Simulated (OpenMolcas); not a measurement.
**Tm³⁺ among point charges: CASSCF and CASPT2 levels and susceptibility**

Aim: the splitting of the states of Tm³⁺ in the field of 12 point charges, its lowest levels with spin-orbit coupling and its magnetic susceptibility.

Program: OpenMolcas 26.06. Level of theory: state-averaged CASSCF and CASPT2, spin-orbit coupling by RASSI with atomic mean-field integrals. These are calculated values, not measurements, unless marked.

### 1 What is computed

| Property | Result |
| --- | --- |
| Species | Tm³⁺ (thulium, Z = 69, 66 electrons) |
| Basis | ANO-RCC-VDZP [7s6p4d2f1g], 68 functions |
| Scalar Hamiltonian | DKH2, point nucleus |
| Inactive shells | 1s 2s 2p 3s 3p 3d 4s 4p 4d 5s 5p |
| Active space | 12 electrons in 7 orbitals (4f) |
| Some configurations of this space | 4f¹² |
| Orbitals | optimised for the highest spin of each parity, averaged over all roots |

The outer shells:

4f12
```
4f [↑↓][↑↓][↑↓][↑↓][↑↓][↑ ][↑ ]
```

The ion sits among 12 point charges of -0.5 e arranged as a cuboctahedron (Oh), 2.6 Å from the ion.

Each step is its own input file, run in one work folder so that later steps find the files of earlier ones. Labels, J, g values, rates, χT and fits are worked out afterwards by a script from the matrices that RASSI stores. The input lists half of the charges; inversion (Group=XYZ) makes the rest.

### 2 One- and two-electron integrals

File a.inp:

```
&GATEWAY
Coord
1

Tm 0.0 0.0 0.0
Basis=ANO-RCC-VDZP
Group=XYZ
NoMove
AngMom=0.0 0.0 0.0
AMFI
XField
6 Angstrom 0
1.838478 1.838478 0.000000 -0.500000
1.838478 -1.838478 0.000000 -0.500000
0.000000 1.838478 1.838478 -0.500000
0.000000 1.838478 -1.838478 -0.500000
1.838478 0.000000 1.838478 -0.500000
1.838478 0.000000 -1.838478 -0.500000
&SEWARD
```

Run with:

```
> OMP_NUM_THREADS=1 MOLCAS_MEM=2252 MOLCAS_PROJECT=a pymolcas a.inp > a.log
```

The log of the run:

```text
Basis set label: TM.ANO-RCC...7S6P4D2F1G.

      Electronic valence basis set:
      ------------------
      Associated Effective Charge  69.000000 au
      Associated Actual Charge     69.000000 au
      Nuclear Model: Point charge

      Shell  nPrim  nBasis  Cartesian Spherical Contaminant
         s      25       7        X
         p      22       6        X
         d      15       4                 X
         f      11       2                 X
         g       4       1                 X
                  Relativistic Douglas-Kroll-Hess integrals:
                    - DKH order of Hamiltonian: 2
                    - DKH order of Properties : 0
                  Atomic mean-field integrals
```

### 3 Reference wave functions, triplets of even parity, 21 roots

File a.inp:

```
&RASSCF
FileOrb=start.orb
Symmetry=1
Spin=3
nActEl=12 0 0
Inactive=15 12
Ras2=0 7
CIRoot=21 21 1
SDav=21
CIMx=300
Iter=120 100
PrWF=0.3
OrbListing=Nothing
MaxOrb=0
>>> COPY $Project.JobIph JOB001
```

start.orb holds the contracted functions of the basis, ordered by shell, or the orbitals of the step before.

The log of the run:

```text
Wave function specifications:
      -----------------------------

      Number of closed shell electrons          54
      Number of electrons in active shells      12
      Max number of holes in RAS1 space          0
      Max nr of electrons in RAS3 space          0
      Number of inactive orbitals               27
      Number of active orbitals                  7
      Number of secondary orbitals              34
      Spin quantum number                      1.0
      State symmetry                             1
Orbital specifications:
      -----------------------

      Symmetry species                           1   2
                                                ag  au
      Frozen orbitals                            0   0
      Inactive orbitals                         15  12
      Active orbitals                            0   7
      RAS1 orbitals                              0   0
      RAS2 orbitals                              0   7
      RAS3 orbitals                              0   0
      Secondary orbitals                        21  13
      Deleted orbitals                           0   0
      Number of basis functions                 36  32
      Number of CSFs                            21
      Number of root(s) required                21
      Iter CI   SX   CI       RASSCF       Energy    max ROT     max BLB   max BLB  Level Ln srch  Step   QN
          iter iter root      energy       change     param      element    value   shift minimum  type update
 Nr of preliminary CI iterations:   1
      Total energies have been shifted. Add               -13000.00 au
        1   1    7    0  -556.83367350    0.00E+00   6.44E-02   18  31 2  4.28E-01*  0.02   0.00    SX    NO
        2   1    8    0  -556.85990599   -2.62E-02*  7.30E-02   16  29 2 -4.37E-01*  0.00   0.00    SX    NO
        3   1    7    0  -556.82552875    3.44E-02*  7.54E-02   18  31 2  5.05E-01*  0.02   0.00    SX    NO
        4   1    8    0  -556.82912371   -3.59E-03*  7.88E-02   16  29 2 -4.77E-01*  0.00   0.00    SX    NO
        5   1    7    0  -556.79527346    3.39E-02*  2.45E-02   16  29 2  5.49E-01*  0.04   0.48    LS   YES
        6   1    7    0  -556.96811395   -1.73E-01*  2.97E-02   18  31 2  2.16E-01*  0.00   1.66    SX   YES
        7   1    8    0  -556.97987701   -1.18E-02*  2.49E-02   16  29 2 -1.68E-01*  0.00   0.55    SX   YES
        8   1    7    0  -556.98373134   -3.85E-03*  2.26E-02   16  29 2  1.55E-01*  0.00   0.53    SX   YES
        9   1    8    0  -556.98673467   -3.00E-03*  2.10E-02   16  29 2 -1.38E-01*  0.00   0.52    SX   YES
       10   1    7    0  -556.98786646   -1.13E-03*  2.00E-02   16  29 2  1.34E-01*  0.00   0.51    SX   YES
       11   1    7    0  -556.98921683   -1.35E-03*  1.93E-02   16  29 2 -1.25E-01*  0.00   0.51    SX   YES
       12   1    7    0  -556.98961255   -3.96E-04*  1.88E-02   16  29 2  1.25E-01*  0.00   0.51    SX   YES
       13   1    7    0  -556.99038560   -7.73E-04*  1.84E-02   16  29 2 -1.18E-01*  0.00   0.51    SX   YES
       14   1    7    0  -556.99049038   -1.05E-04*  1.81E-02   16  29 2  1.19E-01*  0.00   0.50    SX   YES
       15   1    7    0  -556.99100466   -5.14E-04*  1.79E-02   16  29 2 -1.15E-01*  0.00   0.51    SX   YES
       16   1    7    0  -556.99097123    3.34E-05*  1.28E-02   16  29 2  1.16E-01*  0.00   0.50    SX   YES
       17   1    7    0  -556.99871263   -7.74E-03*  3.85E-03   16  29 2 -4.97E-02*  0.00   0.70    QN   YES
       18   1    5    0  -557.00048596   -1.77E-03*  2.98E-05   12  25 2  1.72E-04*  0.00   1.00    QN   YES
       19   1    4    0  -557.00048600   -3.50E-08*  4.30E-06   12  25 2  2.27E-05   0.00   1.15    QN   YES
       20   1    2    0  -557.00048600   -6.73E-10  -7.68E-08    9  25 2 -5.34E-07   0.00   1.00    QN   YES
      Convergence after 20 iterations
       21   1    2    0  -557.00048600    2.36E-11  -7.68E-08   12  25 2 -6.71E-08   0.00   1.00    QN   YES
      Natural orbitals and occupation numbers for root  1
      sym 2:   1.935451   1.703944   1.360605   1.360605   2.000000   1.935451   1.703944
      Natural orbitals and occupation numbers for root  2
      sym 2:   1.946471   1.684585   1.946471   2.000000   1.684585   1.368944   1.368944
      Natural orbitals and occupation numbers for root  3
      sym 2:   1.946219   1.685048   1.368732   2.000000   1.946219   1.685048   1.368732
::    RASSCF root number  1 Total energy: -13557.03680375
::    RASSCF root number  2 Total energy: -13557.03680375
::    RASSCF root number  3 Total energy: -13557.03680375
::    RASSCF root number  4 Total energy: -13557.03665509
::    RASSCF root number  5 Total energy: -13557.03665509
::    RASSCF root number  6 Total energy: -13557.03665509
::    RASSCF root number  7 Total energy: -13557.03664605
::    RASSCF root number  8 Total energy: -13557.03664605
::    RASSCF root number  9 Total energy: -13557.03660042
::    RASSCF root number 10 Total energy: -13557.03660042
::    RASSCF root number 11 Total energy: -13557.03660042
::    RASSCF root number 12 Total energy: -13557.00051680
::    RASSCF root number 13 Total energy: -13557.00051680
::    RASSCF root number 14 Total energy: -13557.00051680
::    RASSCF root number 15 Total energy: -13557.00046683
::    RASSCF root number 16 Total energy: -13557.00046083
::    RASSCF root number 17 Total energy: -13557.00046083
::    RASSCF root number 18 Total energy: -13557.00046083
::    RASSCF root number 19 Total energy: -13556.86777879
::    RASSCF root number 20 Total energy: -13556.86777879
::    RASSCF root number 21 Total energy: -13556.86777879
```

### 4 CASSCF: singlets of even parity, 28 roots

File a.inp:

```
&RASSCF
FileOrb=start.orb
Symmetry=1
Spin=1
nActEl=12 0 0
Inactive=15 12
Ras2=0 7
CIRoot=28 28 1
SDav=28
CIMx=300
Iter=120 100
PrWF=0.3
OrbListing=Nothing
MaxOrb=0
CIOnly
>>> COPY $Project.JobIph JOB002
```

Run with:

```
> OMP_NUM_THREADS=1 MOLCAS_MEM=2252 MOLCAS_PROJECT=a pymolcas a.inp > a.log
```

The log of the run:

```text
Wave function specifications:
      -----------------------------

      Number of closed shell electrons          54
      Number of electrons in active shells      12
      Max number of holes in RAS1 space          0
      Max nr of electrons in RAS3 space          0
      Number of inactive orbitals               27
      Number of active orbitals                  7
      Number of secondary orbitals              34
      Spin quantum number                      0.0
      State symmetry                             1
Orbital specifications:
      -----------------------

      Symmetry species                           1   2
                                                ag  au
      Frozen orbitals                            0   0
      Inactive orbitals                         15  12
      Active orbitals                            0   7
      RAS1 orbitals                              0   0
      RAS2 orbitals                              0   7
      RAS3 orbitals                              0   0
      Secondary orbitals                        21  13
      Deleted orbitals                           0   0
      Number of basis functions                 36  32
      Number of CSFs                            28
      Number of root(s) required                28
      Iter CI   SX   CI       RASSCF       Energy    max ROT     max BLB   max BLB  Level Ln srch  Step   QN
          iter iter root      energy       change     param      element    value   shift minimum  type update
 Nr of preliminary CI iterations:   1
        1   1    0    0-13556.91548786    0.00E+00   0.00E+00   14  27 2 -8.02E-03*  0.00   0.00    SX    NO
      Natural orbitals and occupation numbers for root  1
      sym 2:   1.897453   2.000000   1.814717   1.478435   1.960032   0.988628   1.860736
      Natural orbitals and occupation numbers for root  2
      sym 2:   1.885187   2.000000   1.405592   1.965060   1.820877   1.898262   1.025022
      Natural orbitals and occupation numbers for root  3
      sym 2:   1.886113   1.371836   1.371836   2.000000   1.742051   1.886113   1.742051
::    RASSCF root number  1 Total energy: -13556.99566507
::    RASSCF root number  2 Total energy: -13556.99566507
::    RASSCF root number  3 Total energy: -13556.99564084
::    RASSCF root number  4 Total energy: -13556.99564084
::    RASSCF root number  5 Total energy: -13556.99564084
::    RASSCF root number  6 Total energy: -13556.99560704
::    RASSCF root number  7 Total energy: -13556.99541718
::    RASSCF root number  8 Total energy: -13556.99541718
::    RASSCF root number  9 Total energy: -13556.99541718
::    RASSCF root number 10 Total energy: -13556.90921727
::    RASSCF root number 11 Total energy: -13556.90921727
::    RASSCF root number 12 Total energy: -13556.90921727
::    RASSCF root number 13 Total energy: -13556.90908164
::    RASSCF root number 14 Total energy: -13556.90908164
::    RASSCF root number 15 Total energy: -13556.88219624
::    RASSCF root number 16 Total energy: -13556.88217177
::    RASSCF root number 17 Total energy: -13556.88217177
::    RASSCF root number 18 Total energy: -13556.88217177
::    RASSCF root number 19 Total energy: -13556.88214156
::    RASSCF root number 20 Total energy: -13556.88214156
::    RASSCF root number 21 Total energy: -13556.88214156
::    RASSCF root number 22 Total energy: -13556.88206472
::    RASSCF root number 23 Total energy: -13556.88201307
::    RASSCF root number 24 Total energy: -13556.88201307
::    RASSCF root number 25 Total energy: -13556.88201307
::    RASSCF root number 26 Total energy: -13556.88200012
::    RASSCF root number 27 Total energy: -13556.88200012
::    RASSCF root number 28 Total energy: -13556.66049336
```

CIOnly: the orbitals of an earlier block are kept, and only the CI is solved.

(Continued in part 2 of 2.)

Cost: two timed runs behind this took 9.7 s of wall time each, on one thread of Arm Neoverse V2. The hosts were shared with other jobs.
